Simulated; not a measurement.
# C2H4BBr: a spread of methods and bases, part 2 of 2

Gaussian basis; the settings change from run to run. Earlier steps stand in the parts before.

### 9 r2SCAN50/pcseg-2

This run has charge -1, multiplicity 2, D3(BJ) dispersion, the search for lower states set to full.

The input, in.yaml:

```yaml
crystal:
  periodic: [false, false, false]
  atoms:
    - {symbol: C, position_ang: [0.233387, 1.032065, -0.787738]}
    - {symbol: C, position_ang: [-0.440475, 0.260354, 0.072500]}
    - {symbol: B, position_ang: [0.176045, -1.049025, 0.562597]}
    - {symbol: Br, position_ang: [-0.760179, -2.173077, 1.791252]}
    - {symbol: H, position_ang: [-0.161009, 1.971211, -1.165179]}
    - {symbol: H, position_ang: [1.216672, 0.741298, -1.145824]}
    - {symbol: H, position_ang: [-1.422508, 0.584059, 0.409387]}
    - {symbol: H, position_ang: [1.250268, -1.423884, 0.207305]}
basis:
  gaussian: {orbitals: pcseg-2}
total_charge: -1
magnetization: {spin_polarized: true, initial_magnetization: 1}
hamiltonian: {xc: {name: r2SCAN50}, dispersion: d3bj}
scf: {lower_state_search: full}
output: {forces: true}
```

Command:

```sh
$ dft run in.yaml --threads 2 --pin off --events-out ev --progress --plain --max-ram 4352MiB
```

The log of the run:

```text
Warning: the engine holds no damping parameters fitted to this dispersion correction and functional, so the run takes those fitted to r2scan50 beside the three-body term, which d3bj leaves out (hamiltonian.dispersion, under Limitations)
Functional definition: r2SCAN50
  name "r2SCAN50"
  cite "Bursch, Neugebauer, Ehlert & Grimme, J. Chem. Phys. 156, 134105 (2022) doi:10.1063/5.0086040"
  cite "Furness, Kaplan, Ning, Perdew & Sun, J. Phys. Chem. Lett. 11, 8208 (2020) doi:10.1021/acs.jpclett.0c02405"
  cite "Furness, Kaplan, Ning, Perdew & Sun, J. Phys. Chem. Lett. 11, 9248 (2020) doi:10.1021/acs.jpclett.0c03077"
  parent r2scan
  parameter a = 0.5
  parameter k0 = 0.174
  parameter k1 = 0.065
  parameter a1 = 4.9479
  exchange = (1 - a)*r2scan_x(k0 = k0, k1 = k1, a1 = a1) + a*exact_x
  correlation = r2scan_c
1213 factors; their error is unknown
mean field evaluation 1: about -72856.9843 eV, gradient 2.6e1 eV
mean field evaluation 2: about -72856.7857 eV, gradient 2.8e1 eV
mean field evaluation 4: about -72860.8662 eV, gradient 1.6e0 eV
mean field evaluation 8: about -72860.9120 eV, gradient 1.7e-1 eV
mean field evaluation 16: about -72861.6469 eV, gradient 1.9e-3 eV
mean field evaluation 32: about -72742.4833 eV, gradient 1.9e2 eV
mean field evaluation 64: about -72860.8925 eV, gradient 7.1e-1 eV
mean field evaluation 96: about -72861.6469 eV, gradient 8.9e-3 eV
mean field evaluation 128: about -72861.6469 eV, gradient 4.8e-5 eV
mean field evaluation 160: about -72860.8585 eV, gradient 1.3e0 eV
mean field -72861.64694208 eV, -2677.6161377233 hartree, gradient 1.5e-5 eV, S^2 0.797007; 6 other end points of the search recorded, 0 dependent functions left out
the calculation of the forces begins
reference -72861.64695215 eV, -2677.6161380936 hartree; 29, 28 occupied and 160, 161 virtual orbitals, 1213 factors
Total energy: -72861.70436423 eV, -2677.6182479483 hartree
Atom 0 at     0.233387     1.032065    -0.787738 Å, force     0.618170     1.575149    -1.340146 eV/Å
Atom 1 at    -0.440475     0.260354     0.072500 Å, force     0.156202    -2.154726     1.283198 eV/Å
Atom 2 at     0.176045    -1.049025     0.562597 Å, force    -0.114298     1.826563    -1.096561 eV/Å
Atom 3 at    -0.760179    -2.173077     1.791252 Å, force    -0.758502    -1.010038     1.058423 eV/Å
Atom 4 at    -0.161009     1.971211    -1.165179 Å, force     0.148516    -0.199090     0.044282 eV/Å
Atom 5 at     1.216672     0.741298    -1.145824 Å, force    -0.305064     0.118151     0.093448 eV/Å
Atom 6 at    -1.422508     0.584059     0.409387 Å, force     0.200324    -0.062031    -0.072440 eV/Å
Atom 7 at     1.250268    -1.423884     0.207305 Å, force     0.054653    -0.093978     0.029795 eV/Å
Dipole moment:    -0.331853    -0.393443     0.432433 e Å
```

Run time: 48 s. Hardware: 2 threads of Intel Xeon Platinum 8259CL at 2.50GHz, shared host; peak memory 0.74 GiB.

Largest force 2.513 eV/Å, ⟨S²⟩ 0.797.

### 10 BHLYP/6-31G*

Options: coordinates scaled by 0.96, D3(BJ) dispersion, high accuracy.

The input, in.yaml:

```yaml
crystal:
  periodic: [false, false, false]
  atoms:
    - {symbol: C, position_ang: [0.224052, 0.990783, -0.756228]}
    - {symbol: C, position_ang: [-0.422856, 0.249939, 0.069600]}
    - {symbol: B, position_ang: [0.169003, -1.007064, 0.540093]}
    - {symbol: Br, position_ang: [-0.729772, -2.086154, 1.719602]}
    - {symbol: H, position_ang: [-0.154569, 1.892363, -1.118571]}
    - {symbol: H, position_ang: [1.168005, 0.711646, -1.099991]}
    - {symbol: H, position_ang: [-1.365608, 0.560697, 0.393012]}
    - {symbol: H, position_ang: [1.200257, -1.366929, 0.199013]}
basis:
  gaussian: {orbitals: "6-31G*"}
hamiltonian: {xc: {name: BHLYP}, dispersion: d3bj}
accuracy: high
output: {forces: true}
```

Same command.

The log of the run:

```text
Functional definition: BHLYP
  name "BHLYP"
  cite "Becke, J. Chem. Phys. 98, 1372 (1993) doi:10.1063/1.464304"
  cite "Becke, Phys. Rev. A 38, 3098 (1988) doi:10.1103/PhysRevA.38.3098"
  cite "Lee, Yang & Parr, Phys. Rev. B 37, 785 (1988) doi:10.1103/PhysRevB.37.785"
  parameter a = 0.5
  exchange = (1 - a)*b88_x + a*exact_x
  correlation = lyp_c
1827 factors; integrals over basis functions are off by at most 9.3e-9 eV
mean field evaluation 1: about -72848.7878 eV, gradient 3.2e1 eV
mean field evaluation 2: about -72849.8179 eV, gradient 2.4e1 eV
mean field evaluation 4: about -72851.1875 eV, gradient 1.8e0 eV
mean field evaluation 8: about -72851.5042 eV, gradient 4.9e-2 eV
mean field evaluation 16: about -72851.5043 eV, gradient 6.4e-5 eV
mean field -72851.50430439 eV, -2677.2434026631 hartree, gradient 4.0e-8 eV, S^2 0.000000; 0 other end points of the search recorded, 0 dependent functions left out
the calculation of the forces begins
reference -72851.50432784 eV, -2677.2434035250 hartree; 28, 28 occupied and 60, 60 virtual orbitals, 1827 factors
Total energy: -72851.73933397 eV, -2677.2520398410 hartree
Atom 0 at     0.224052     0.990783    -0.756228 Å, force     1.000891     1.233880    -1.334856 eV/Å
Atom 1 at    -0.422856     0.249939     0.069600 Å, force    -1.274294    -0.672466     1.131557 eV/Å
Atom 2 at     0.169003    -1.007064     0.540093 Å, force     0.714333    -0.417824    -0.132202 eV/Å
Atom 3 at    -0.729772    -2.086154     1.719602 Å, force    -1.000032    -1.317330     1.387146 eV/Å
Atom 4 at    -0.154569     1.892363    -1.118571 Å, force    -0.501394     1.382471    -0.598846 eV/Å
Atom 5 at     1.168005     0.711646    -1.099991 Å, force     1.415205    -0.333806    -0.568865 eV/Å
Atom 6 at    -1.365608     0.560697     0.393012 Å, force    -1.409593     0.441209     0.496749 eV/Å
Atom 7 at     1.200257    -1.366929     0.199013 Å, force     1.054882    -0.316134    -0.380684 eV/Å
Dipole moment:     0.074111     0.366554    -0.273003 e Å
```

It took 7 s on 2 threads of Intel Xeon Platinum 8259CL at 2.50GHz, shared host; peak memory 0.31 GiB.

Largest force 2.159 eV/Å, dipole 2.22 D.

### 11 The runs in one table

```csv
level,charge,multiplicity,geometry,functions,energy (eV),time
wB97X-V/x2c-TZVPPall,0,1,relaxed,197,-73731.378,12 s
wB97X-V/def2-SVP,1,2,relaxed,94,-72833.801,19 s
wB97X/def2-TZVP,0,1,relaxed,165,-72863.031,9 s
CAM-B3LYP/cc-pVTZ-DK,0,1,relaxed,189,-73740.139,25 s
B97/def2-TZVPD,0,3,"shaken, point charge",204,-72854.240,58 s
PBE0/def2-TZVPP,0,1,relaxed,197,-72850.919,4.9 s
HF/def2-TZVP,0,3,relaxed,165,-72792.928,9 s
r2SCAN50/pcseg-2,-1,2,relaxed,189,-72861.704,48 s
BHLYP/6-31G*,0,1,scaled,88,-72851.739,7 s
```

### 12 Results

This closing draws on all 2 parts.

| quantity | value |
| --- | --- |
| runs | 9 |
| quickest | PBE0/def2-TZVPP, 4.9 s |
| slowest | B97/def2-TZVPD, 58 s |
| spread of total energies, same state and geometry | 889.2 eV |
| dipole, same state and geometry | 2.08 to 2.11 D |

What this shows: B97/def2-TZVPD took 12 times as long as PBE0/def2-TZVPP. The jobs differ in tasks and options as well as level. Total energies at one charge and spin differ by 889 eV between levels, so only differences within one level mean anything. Some of these runs are scalar-relativistic and others not, which shifts the totals of all-electron atoms past neon by eV; core potentials, where a basis has them, take the core out of the total altogether. At the PBE0-D4/def2-TZVP geometry and in the same state, runs without warnings or point charges leave forces up to 0.24 eV/Å (wB97X-V/x2c-TZVPPall), against 2.2 eV/Å where the atoms were moved. At that geometry and state the dipole changes by 1 % between the lowest and highest value.
